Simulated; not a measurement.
# SnO2: stress in a strained cell

SnO2 is deformed so: zz strain of +3 %. What stress and forces result, by LAPW, PAW and all-electron datasets made for the crystal?

Method: DFT PBE, scalar-relativistic.

### 1 Starting point

Symmetry: P4_2/mnm, No. 136, tetragonal system. Conventional cell: a = 4.737 Å, b = 4.737 Å, c = 3.186 Å, α = 90.00°, β = 90.00°, γ = 90.00°. Sn (site symmetry mmm) is surrounded by 6 O at 2.05 to 2.06 Å. O (site symmetry m2m) has 3 Sn at 2.05 to 2.06 Å as nearest neighbours.

As a file:

```
Sn O
1.0
     4.73735    0.00000    0.00000
     0.00000    4.73735    0.00000
     0.00000    0.00000    3.18640
Sn O
2 4
Direct
  0.00000 0.00000 0.00000
  0.50000 0.50000 0.50000
  0.30562 0.30562 0.00000
  0.19438 0.80562 0.50000
  0.69438 0.69438 0.00000
  0.80562 0.19438 0.50000
```

Atoms are numbered in the order of the input: Sn1, Sn2, O3, O4, O5, O6.

### 2 After the deformation

Space group P4_2/mnm before, P4_2/mnm after.

### 3 Full-potential LAPW

input.yaml reads:

```yaml
crystal:
  lattice:
    - [4.73735, 0.0, 0.0]
    - [0.0, 4.73735, 0.0]
    - [0.0, 0.0, 3.281992]
  atoms:
    - { symbol: Sn, position: [0.0, 0.0, 0.0] }
    - { symbol: Sn, position: [0.5, 0.5, 0.5] }
    - { symbol: O, position: [0.30562, 0.30562, 0.0] }
    - { symbol: O, position: [0.19438, 0.80562, 0.5] }
    - { symbol: O, position: [0.69438, 0.69438, 0.0] }
    - { symbol: O, position: [0.80562, 0.19438, 0.5] }
kpoints:
  mp_grid: { grid: [4, 4, 6] }
  band_path:
    path:
      - [0.0, 0.0, 0.0]
      - [0.0, 0.5, 0.0]
      - [0.5, 0.5, 0.0]
      - [0.0, 0.0, 0.0]
      - [0.0, 0.0, 0.5]
      - [0.0, 0.5, 0.5]
      - [0.5, 0.5, 0.5]
      - [0.0, 0.0, 0.5]
      - [0.0, 0.5, 0.0]
    npoints: 5
scf:
  occupations: { method: fermi_dirac, width: 0.03 }
hamiltonian:
  xc: pbe
  pseudopotentials: { kind: all_electron, lapw: { basis_error: 0.001 } }
output:
  forces: true
  stress: true
  eigenvalues: true
```

The run is started by

```sh
$ dft run input.yaml --threads 2 --pin off --max-ram 6144MiB --backend cpu --events-out ev --progress --plain --runs-dir out
```

What it wrote:

```text
LAPW: plane waves up to 10.419 Å⁻¹, error target 1.0e-3 eV per atom; small_component_spin mean_spin; O in spheres of 0.902 Å, 8 of its electrons in bands, Dirac shells []; Sn in spheres of 1.145 Å, 32 of its electrons in bands, Dirac shells []
Engine: dft
Pseudopotentials: kind: all_electron
Pseudopotential: Sn, LAPW, valence charge 32, Koelling and Harmon's equation, gaussian nucleus
Pseudopotential: O, LAPW, valence charge 8, Koelling and Harmon's equation, gaussian nucleus
Functional definition: PBE
  parameter kappa = 0.804
  parameter beta = 0.06672455060314922
  exchange = pbe_x(kappa = kappa, mu = beta*pi^2/3)
  correlation = pbe_c(beta = beta)
Crystal: 6 atoms, lattice volume = 73.656 Å³
Basis set: ecut = 413.6328716112679 eV, 1427 PW (Γ), exchange–correlation at level 2
Bands: 58, of which v1, the nominal top of the filled ones, is band 48 counted from 1 (47 counted from 0)
Symmetry: 16 space group operations
Space group: P42/mnm (ITA 136), of the structure as read, at distance tolerance 4.2e-5 Å
k-points: 24 of 96
Non-local potential: Sn, projectors of the file, none
Non-local potential: O, projectors of the file, none
Initial density: superposition of atomic densities (chi_scale 0.1, normalization cell, long waves kept (reshape's long-wave potential 0.00 eV rms))
Initial wavefunctions: plane waves of lowest kinetic energy (no species holds an atomic orbital)
Functional: x = pbe(κ = 0.804, μ = 0.2195149727645171), c = pbe(β = 0.06672455060314922)
iter 1 solved again at ethr=1.35e-2 eV; its pass at ethr=1.00e-1 eV (dr2=1.30e1 eV) is discarded
SCF iter   1: F=—  HF=-344378.385483 eV  |F-HF|=—  |Δ(HF+E_count)|=         —  Δρ=1.24e-1  dr2=1.30e1  ethr=1.35e-2  ⟨swp⟩=2.0  Hψ=8478  notcnv=0
preconditioner: auto → Resta (q_TF=auto, 2.851 Å⁻¹)  ε∞=3.2  [insulator: Δε(μ)=3.254 eV  Ē_g=21.124 eV  σ=0.030 eV  W_gap=1.00  n_scr=30 (ndim 8)  ℏωp=31.2 eV  f_vac=0.068  D(μ)=0.00/eV (n_scr^D=0)  ε∞_Penn≈3.2]
iter 2 solved again at ethr=3.32e-4 eV; its pass at ethr=1.35e-2 eV (dr2=3.19e-1 eV) is discarded
SCF iter   2: F=—  HF=-344372.446548 eV  |F-HF|=—  |Δ(HF+E_count)|=    5.94e0  Δρ=2.40e-2  dr2=3.17e-1  ethr=3.32e-4  ⟨swp⟩=2.5  Hψ=7084  notcnv=0
SCF iter   3: F=—  HF=-344372.211557 eV  |F-HF|=—  |Δ(HF+E_count)|=         —  Δρ=2.55e-2  dr2=5.98e-1  ethr=3.30e-4  ⟨swp⟩=3.0  Hψ=4480  notcnv=0
the basis was enlarged: its passes take 4.5 MiB over the memory plan, 2 of 2 planned eigensolver slots
SCF iter   4: F=—  HF=-344372.158585 eV  |F-HF|=—  |Δ(HF+E_count)|=   5.30e-2  Δρ=3.63e-3  dr2=6.20e-3  ethr=3.30e-4  ⟨swp⟩=3.0  Hψ=4304  notcnv=0
SCF iter   5: F=—  HF=-344372.154700 eV  |F-HF|=—  |Δ(HF+E_count)|=   3.89e-3  Δρ=1.35e-3  dr2=5.40e-4  ethr=6.46e-6  ⟨swp⟩=3.0  Hψ=4281  notcnv=0
SCF iter   6: F=—  HF=-344372.154462 eV  |F-HF|=—  |Δ(HF+E_count)|=   2.37e-4  Δρ=2.97e-4  dr2=6.24e-5  ethr=5.63e-7  ⟨swp⟩=3.0  Hψ=4306  notcnv=0
SCF iter   7: F=—  HF=-344372.154545 eV  |F-HF|=—  |Δ(HF+E_count)|=   8.27e-5  Δρ=6.77e-5  dr2=2.99e-6  ethr=6.50e-8  ⟨swp⟩=3.0  Hψ=4273  notcnv=0
SCF iter   8: F=-344372.154551 eV  HF=-344372.154551 eV  |F-HF|=3.07e-8  |Δ(HF+E_count)|=   6.06e-6  Δρ=1.03e-5  dr2=9.77e-8  ethr=3.12e-9  ⟨swp⟩=3.0  Hψ=4354  notcnv=0
SCF 1 converged in 8 iterations: F = -344372.154551 eV  dr2 = 9.77e-8
NSCF: frozen V_eff on 41 k-points
SCF converged after 8 iterations
Free energy (F): -344372.154551 eV
Harris-Foulkes:  -344372.154551 eV  (|F-HF|=3.07e-8)
Internal energy: -344372.154551 eV  (E = F + TS)
E sigma→0 (E₀):  -344372.154551 eV
Entropy (-TS):   -0.000000 eV (-0.000 meV/atom)
Fermi energy:    11.744277 eV
--- Per-component energies (eV) ---
  E_band       = -14409.870209
  E_kinetic    = 361746.265625
  E_xc         = -9932.739340
  E_electrostatic = -696185.680836  (all electrons and nuclei)
  E_smearing   = -0.000000  (= −TS)
  E_closure    = 0.000000  (closes the sum)
  E_atoms      = -344334.834705  (free atoms, spherical and without spin; not in F)
  Σ components = -344372.154551   (vs F -344372.154551, Δ=0.00e0)
  Basis errors (estimates in eV, not in F): energy 4.5e-4 per atom: plane waves 4.1e-4 (2.5e-4 summed), levels above the bands 1.0e-178, relativity 5.2e-8, radial functions 3.6e-5, core shells 3.3e-7; eigenvalues (radial functions only) 1.7e-5; not estimated: angular momenta, meshes, grids; target (lapw.basis_error) 1.0e-3; muffin-tin radii O 0.902 Å, Sn 1.145 Å
--- Forces (eV/Å), atoms counted from 1 ---
  atom   1  Sn    -0.00000000     0.00000000     0.00000000
  atom   2  Sn    -0.00000000     0.00000000     0.00000000
  atom   3  O      0.11138430     0.11138430     0.00000000
  atom   4  O     -0.11138430     0.11138430     0.00000000
  atom   5  O     -0.11138430    -0.11138430     0.00000000
  atom   6  O      0.11138430    -0.11138430     0.00000000
  max |Σ_I F_I| component: 1.39e-17 eV/Å
--- Stress (GPa, compression-positive) ---
        5.220740       0.000000       0.000000
        0.000000       5.220740       0.000000
        0.000000       0.000000      -0.309887
  P = ⅓ Tr σ = 3.3772 GPa (33.772 kbar)
--- Band table (eV; the first three rows and the last of 24) ---
  k-point 0: bands = ["-492.9802", "-492.9802", "-492.9802", "-492.9802", "-455.5670", "-455.5670", "-455.5533", "-455.5533", "-455.5499", "-455.5499", "-455.5263", "-455.5263", "-455.5170", "-455.5170", "-116.5664", "-116.5664", "-72.4238", "-72.4238", "-72.3689", "-72.3687", "-72.3525", "-72.3525", "-9.7578", "-8.9924", "-8.8315", "-8.8064", "-8.8064", "-8.7840", "-8.7014", "-8.6229", "-8.5911", "-8.5911", "-7.4115", "-5.6236", "-5.6236", "-3.9252", "3.3108", "7.3338", "7.4663", "7.4663", "8.3518", "9.3606", "9.4732", "10.0254", "10.0254", "10.6125", "10.6125", "11.3312", "12.1573", "17.0184", "17.3176", "17.3176", "21.2533", "21.7251", "23.3725", "23.3725", "23.7937", "23.8876"]
  k-point 1: bands = ["-492.9802", "-492.9802", "-492.9802", "-492.9802", "-455.5670", "-455.5670", "-455.5533", "-455.5533", "-455.5499", "-455.5499", "-455.5263", "-455.5263", "-455.5170", "-455.5170", "-116.5664", "-116.5664", "-72.4238", "-72.4238", "-72.3696", "-72.3694", "-72.3525", "-72.3525", "-9.6527", "-8.9921", "-8.9921", "-8.9038", "-8.7933", "-8.7911", "-8.6925", "-8.6246", "-8.6170", "-8.6170", "-7.2449", "-5.2979", "-5.2979", "-4.1367", "3.3063", "7.2023", "7.6853", "7.6853", "7.8057", "8.5246", "9.2051", "9.2051", "9.2500", "10.6068", "10.6068", "11.1072", "13.6752", "17.4843", "18.3491", "18.3491", "20.2629", "22.8587", "23.2401", "23.2401", "23.3963", "23.8482"]
  k-point 2: bands = ["-492.9802", "-492.9802", "-492.9802", "-492.9802", "-455.5670", "-455.5670", "-455.5533", "-455.5533", "-455.5499", "-455.5499", "-455.5263", "-455.5263", "-455.5170", "-455.5170", "-116.5663", "-116.5663", "-72.4236", "-72.4236", "-72.3709", "-72.3708", "-72.3524", "-72.3524", "-9.4019", "-9.3034", "-9.3034", "-8.9488", "-8.6951", "-8.6710", "-8.6697", "-8.6577", "-8.6577", "-8.6319", "-6.6801", "-4.7851", "-4.6958", "-4.6958", "3.4883", "5.7776", "7.2115", "7.7878", "7.7878", "8.4039", "8.4039", "8.5037", "9.0162", "10.3727", "10.3727", "10.5094", "15.7174", "17.8141", "20.0226", "20.2847", "20.2847", "22.3197", "22.7923", "22.7923", "23.8205", "23.9818"]
  k-point 23: bands = ["-492.9802", "-492.9802", "-492.9802", "-492.9802", "-455.5670", "-455.5670", "-455.5533", "-455.5533", "-455.5499", "-455.5499", "-455.5263", "-455.5263", "-455.5170", "-455.5170", "-116.5663", "-116.5663", "-72.4236", "-72.4236", "-72.3716", "-72.3716", "-72.3524", "-72.3524", "-9.4495", "-9.4495", "-9.1523", "-9.1523", "-8.6791", "-8.6791", "-8.6415", "-8.6415", "-8.6154", "-8.6154", "-5.5678", "-5.5678", "-4.4890", "-4.4890", "3.4786", "3.4786", "6.4853", "6.4853", "8.8039", "8.8039", "9.0785", "9.0785", "10.4421", "10.4421", "10.5789", "10.5789", "15.8876", "15.8876", "20.1406", "20.1406", "21.8462", "21.8462", "22.1804", "22.1804", "24.4747", "24.4747"]
```

Wall time 22 s (2 threads of Intel Xeon 6975P-C (Granite Rapids), shared host); peak memory 0.59 GiB.

In short: pressure 3.38 GPa; gap 0.83 eV, direct at Γ; largest force 0.158 eV/Å.

### 4 PAW with frozen cores

input.yaml reads:

```yaml
crystal:
  lattice:
    - [4.73735, 0.0, 0.0]
    - [0.0, 4.73735, 0.0]
    - [0.0, 0.0, 3.281992]
  atoms:
    - { symbol: Sn, position: [0.0, 0.0, 0.0] }
    - { symbol: Sn, position: [0.5, 0.5, 0.5] }
    - { symbol: O, position: [0.30562, 0.30562, 0.0] }
    - { symbol: O, position: [0.19438, 0.80562, 0.5] }
    - { symbol: O, position: [0.69438, 0.69438, 0.0] }
    - { symbol: O, position: [0.80562, 0.19438, 0.5] }
kpoints:
  mp_grid: { grid: [4, 4, 6] }
scf:
  occupations: { method: fermi_dirac, width: 0.03 }
hamiltonian:
  xc: pbe
  pseudopotentials: { kind: paw }
output:
  forces: true
  stress: true
  eigenvalues: true
  efg: { contact_densities: true }
  write_density: true
  write_potential: true
  elf: true
  volumetric_format: npy
```

The run is started by

```sh
$ dft run input.yaml --threads 2 --pin off --max-ram 6144MiB --backend cpu --events-out ev --progress --plain --runs-dir out
```

What it wrote:

```text
Sn: output.efg is read without spin–orbit coupling, which moves field gradients at and beside such atoms by some per cent and up to a factor of two; PAW files take it under magnetization.noncollinear and magnetization.spin_orbit
[... 1 set-up line as earlier in the session ...]
Pseudopotentials: kind: paw
Pseudopotential: Sn, paw, valence charge 14, recommended cutoff 420 eV (normal)
Pseudopotential: O, paw, valence charge 6, recommended cutoff 420 eV (normal)
[... 5 set-up lines as earlier in the session ...]
Crystal: 6 atoms, lattice volume = 73.656 Å³
Basis set: ecut = 420 eV, 1459 PW (Γ), exchange–correlation on 64×64×48 points (8 copies of the dense FFT grid, shifted against one another)
Bands: 32, of which v1, the nominal top of the filled ones, is band 26 counted from 1 (25 counted from 0)
[... 2 set-up lines as earlier in the session ...]
k-points: 24 of 96
Non-local potential: Sn, projectors of the file, l = 0: 2, l = 1: 2, l = 2: 2, l = 3: 2
Non-local potential: O, projectors of the file, l = 0: 2, l = 1: 2, l = 2: 1
PAW form: soft (Blöchl's): semilocal exchange-correlation on the pseudo side does not see the compensation charge
PAW one-centre angular grid: Sn, 590 points (default); XC on 64 Gauss nodes
PAW one-centre angular grid: O, 110 points (default); XC on 64 Gauss nodes
Initial density: superposition of atomic densities (neutral atoms: chi_scale 0, normalization atom), corrected by the library's trained network
Initial wavefunctions: pseudopotential atomic-orbital guess
[... 1 set-up line as earlier in the session ...]
SCF iter   1: F=—  HF=-14317.918947 eV  |F-HF|=—  |Δ(HF+E_count)|=         —  Δρ=1.20e-3  dr2=4.81e-4  ethr=1.77e-3  ⟨swp⟩=6.2  Hψ=3428  notcnv=0  defer=1
preconditioner: auto → Resta (q_TF=auto, 2.574 Å⁻¹)  ε∞=3.6  [insulator: Δε(μ)=0.824 eV  Ē_g=19.388 eV  σ=0.030 eV  W_gap=1.00  n_scr=18 (ndim 8)  ℏωp=31.2 eV  f_vac=0.024  D(μ)=0.00/eV (n_scr^D=0)  ε∞_Penn≈3.6]
SCF iter   2: F=—  HF=-14317.920540 eV  |F-HF|=—  |Δ(HF+E_count)|=   1.59e-3  Δρ=6.02e-4  dr2=1.01e-4  ethr=9.24e-7  ⟨swp⟩=2.3  Hψ=1602  notcnv=0  defer=9
SCF iter   3: F=—  HF=-14317.920795 eV  |F-HF|=—  |Δ(HF+E_count)|=   2.55e-4  Δρ=2.51e-4  dr2=2.87e-5  ethr=1.95e-7  ⟨swp⟩=2.8  Hψ=1327  notcnv=0  defer=9
SCF iter   4: F=—  HF=-14317.920791 eV  |F-HF|=—  |Δ(HF+E_count)|=   3.84e-6  Δρ=3.82e-5  dr2=9.23e-7  ethr=5.52e-8  ⟨swp⟩=2.0  Hψ=1034  notcnv=0  defer=9
iter 5 did not close the SCF: its close was put off for the readings that it lacked (scf_convergence_deferred on its scf_iter line)
SCF iter   5: F=-14317.920793 eV  HF=-14317.920793 eV  |F-HF|=8.39e-8  |Δ(HF+E_count)|=   1.50e-6  Δρ=1.07e-5  dr2=5.24e-8  ethr=1.77e-9  ⟨swp⟩=2.9  Hψ=1360  notcnv=0  defer=9
SCF iter   6: F=-14317.920793 eV  HF=-14317.920793 eV  |F-HF|=3.35e-9  |Δ(HF+E_count)|=   9.89e-8  Δρ=3.54e-6  dr2=5.76e-9  ethr=1.01e-10  ⟨swp⟩=9.8  Hψ=5379  notcnv=0
SCF 1 converged in 6 iterations: F = -14317.920793 eV  dr2 = 5.76e-9
SCF converged after 6 iterations
Free energy (F): -14317.920793 eV
Harris-Foulkes:  -14317.920793 eV  (|F-HF|=3.35e-9)
Internal energy: -14317.920793 eV  (E = F + TS)
E sigma→0 (E₀):  -14317.920793 eV
Entropy (-TS):   -0.000000 eV (-0.000 meV/atom)
Fermi energy:    9.515217 eV
--- Per-component energies (eV) ---
  E_band       = -135.510368
  E_kinetic    = 1080.404085
  E_local      = -2888.925217  (includes V_loc(G=0)·N_el)
  E_nonlocal   = 134.208860
  E_hartree    = 1495.703135
  E_xc         = -1053.790546
  E_vxc        = -562.440011  (∫ρ·V_xc dr)
  E_paw        = -8929.057189  (= ΣΔE_a)
  E_vpaw       = -890.173972  (= ΣTr[D̂ρ^β])
  E_aug_tail   = 0.009958  (compensation charges beyond the density's cutoff)
  E_ewald      = -4156.473878
  E_smearing   = -0.000000  (= −TS)
  E_closure    = 0.000000  (closes the sum)
  Σ components = -14317.920793   (vs F -14317.920793, Δ=0.00e0)
--- Forces (eV/Å), atoms counted from 1 ---
  atom   1  Sn     0.00000000    -0.00000000     0.00000000
  atom   2  Sn     0.00000000    -0.00000000     0.00000000
  atom   3  O      0.10972917     0.10972917     0.00000000
  atom   4  O     -0.10972917     0.10972917     0.00000000
  atom   5  O     -0.10972917    -0.10972917     0.00000000
  atom   6  O      0.10972917    -0.10972917     0.00000000
  max |Σ_I F_I| component: 2.78e-17 eV/Å
--- Stress (GPa, compression-positive) ---
        5.256024       0.000000       0.000000
        0.000000       5.256024       0.000000
        0.000000       0.000000      -0.276768
  P = ⅓ Tr σ = 3.4118 GPa (34.118 kbar)
--- PAW observables at the nuclei: V_zz in 10²¹ V/m², potentials from the cell's mean, atoms counted from 1 ---
  atom   1  Sn V_zz =    +8.076427   η = 0.2568   by run symmetry: allowed
            electrostatic potential = -8173.937681 V   contact ρ = 1236238.816397 e/Å³
  atom   2  Sn V_zz =    +8.076427   η = 0.2568   by run symmetry: allowed
            electrostatic potential = -8173.937681 V   contact ρ = 1236238.816397 e/Å³
  atom   3  O  V_zz =   -10.965616   η = 0.1336   by run symmetry: allowed
            electrostatic potential = -626.744044 V   contact ρ = 2157.215985 e/Å³
  atom   4  O  V_zz =   -10.965616   η = 0.1336   by run symmetry: allowed
            electrostatic potential = -626.744044 V   contact ρ = 2157.215985 e/Å³
  atom   5  O  V_zz =   -10.965616   η = 0.1336   by run symmetry: allowed
            electrostatic potential = -626.744044 V   contact ρ = 2157.215985 e/Å³
  atom   6  O  V_zz =   -10.965616   η = 0.1336   by run symmetry: allowed
            electrostatic potential = -626.744044 V   contact ρ = 2157.215985 e/Å³
--- Band table (eV; the first three rows and the last of 24) ---
  k-point 0: bands = ["-11.9588", "-11.1878", "-11.0331", "-11.0053", "-11.0053", "-10.9841", "-10.8989", "-10.8197", "-10.7811", "-10.7811", "-9.6382", "-7.8523", "-7.8523", "-6.1429", "1.0822", "5.1056", "5.2394", "5.2394", "6.1249", "7.1333", "7.2498", "7.7991", "7.7991", "8.3865", "8.3865", "9.1039", "9.9265", "14.7934", "15.0920", "15.0920", "19.0366", "19.5017"]
  k-point 1: bands = ["-11.8532", "-11.1937", "-11.1937", "-11.0956", "-10.9960", "-10.9923", "-10.8899", "-10.8214", "-10.8070", "-10.8070", "-9.4722", "-7.5241", "-7.5241", "-6.3551", "1.0774", "4.9746", "5.4586", "5.4586", "5.5781", "6.2976", "6.9785", "6.9785", "7.0257", "8.3806", "8.3806", "8.8796", "11.4459", "15.2588", "16.1235", "16.1235", "18.0429", "20.6378"]
  k-point 2: bands = ["-11.6010", "-11.5082", "-11.5082", "-11.1446", "-10.8954", "-10.8682", "-10.8680", "-10.8478", "-10.8478", "-10.8287", "-8.9069", "-7.0057", "-6.9189", "-6.9189", "1.2593", "3.5494", "4.9849", "5.5608", "5.5608", "6.1781", "6.1781", "6.2787", "6.7893", "8.1464", "8.1464", "8.2823", "13.4901", "15.5889", "17.8013", "18.0596", "18.0596", "20.0963"]
  k-point 23: bands = ["-11.6555", "-11.6555", "-11.3504", "-11.3504", "-10.8694", "-10.8694", "-10.8384", "-10.8384", "-10.8138", "-10.8138", "-7.7912", "-7.7912", "-6.7108", "-6.7108", "1.2495", "1.2495", "4.2575", "4.2575", "6.5787", "6.5787", "6.8532", "6.8532", "8.2153", "8.2153", "8.3520", "8.3520", "13.6631", "13.6631", "17.9170", "17.9170", "19.6189", "19.6189"]
```

Wall time 1.9 s (2 threads of Intel Xeon 6975P-C (Granite Rapids), shared host); peak memory 0.44 GiB.

Result: pressure 3.41 GPa; gap on the k mesh 0.82 eV; largest force 0.155 eV/Å; Vzz Sn1 8.08 (η = 0.26), O3 -10.97 (η = 0.13) (10²¹ V/m²).

Density in a lattice plane of the grid's cell (edges 4.74 and 4.74 Å, at 0.000 of the third edge), which holds Sn and O.

Ten even steps from ' ' (0.03 e/Å³) to '@' (17.05 e/Å³):
```
##**--..                                  ..--**
----..                                      ..--
....                                          ..
                              ........          
                            ..::----::..        
                            ..--====--::        
                            ..::------..        
                              ..::::..          
                                                
                                                
                                                
            ..::::..                            
          ..------::..                          
          ::--====--..                          
          ..::----::..                          
            ........                            
....                                          ..
----..                                      ..--
##**--..                                  ..--**
@@%%==..                                  ..==%%
```
Columns run along the first of these edges and rows up along the second, over one cell in 24 and 20 even steps from the bottom left corner. Atoms in the plane (fractional): Sn at (0.00, 0.00), O at (0.31, 0.31), O at (0.69, 0.69).

ELF in the same plane.

Ten even steps from '0' (0.00) to '9' (0.86):
```
000122100000012332222100
001221100000246676432210
222221100001478999863222
222111000003689999997322
111100000014799976899731
100000000014799743699852
000000000012689855899852
000000000001368888999851
000012332110136899998630
001357776521012567775310
003689999863101123321000
015899988886310000000000
025899855898621000000000
125899634799741000000000
113799867999741000000111
222379999998630000011122
222236899987410000112222
001223467664200000112210
000122223321000000122100
000122111000000011122100
```
Columns run along the first of these edges and rows up along the second, over one cell in 24 and 20 even steps from the bottom left corner. Atoms in the plane (fractional): Sn at (0.00, 0.00), O at (0.31, 0.31), O at (0.69, 0.69).

Both are smooth fields of the valence electrons: close to the nuclei they are not physical.

Maxima of ELF outside the ion cores: 0.86 beside O, off the lines to its neighbours, 0.6 Å from O; 0.81 in the shell around O, 0.7 Å from O.

[end of part 1 of 2]
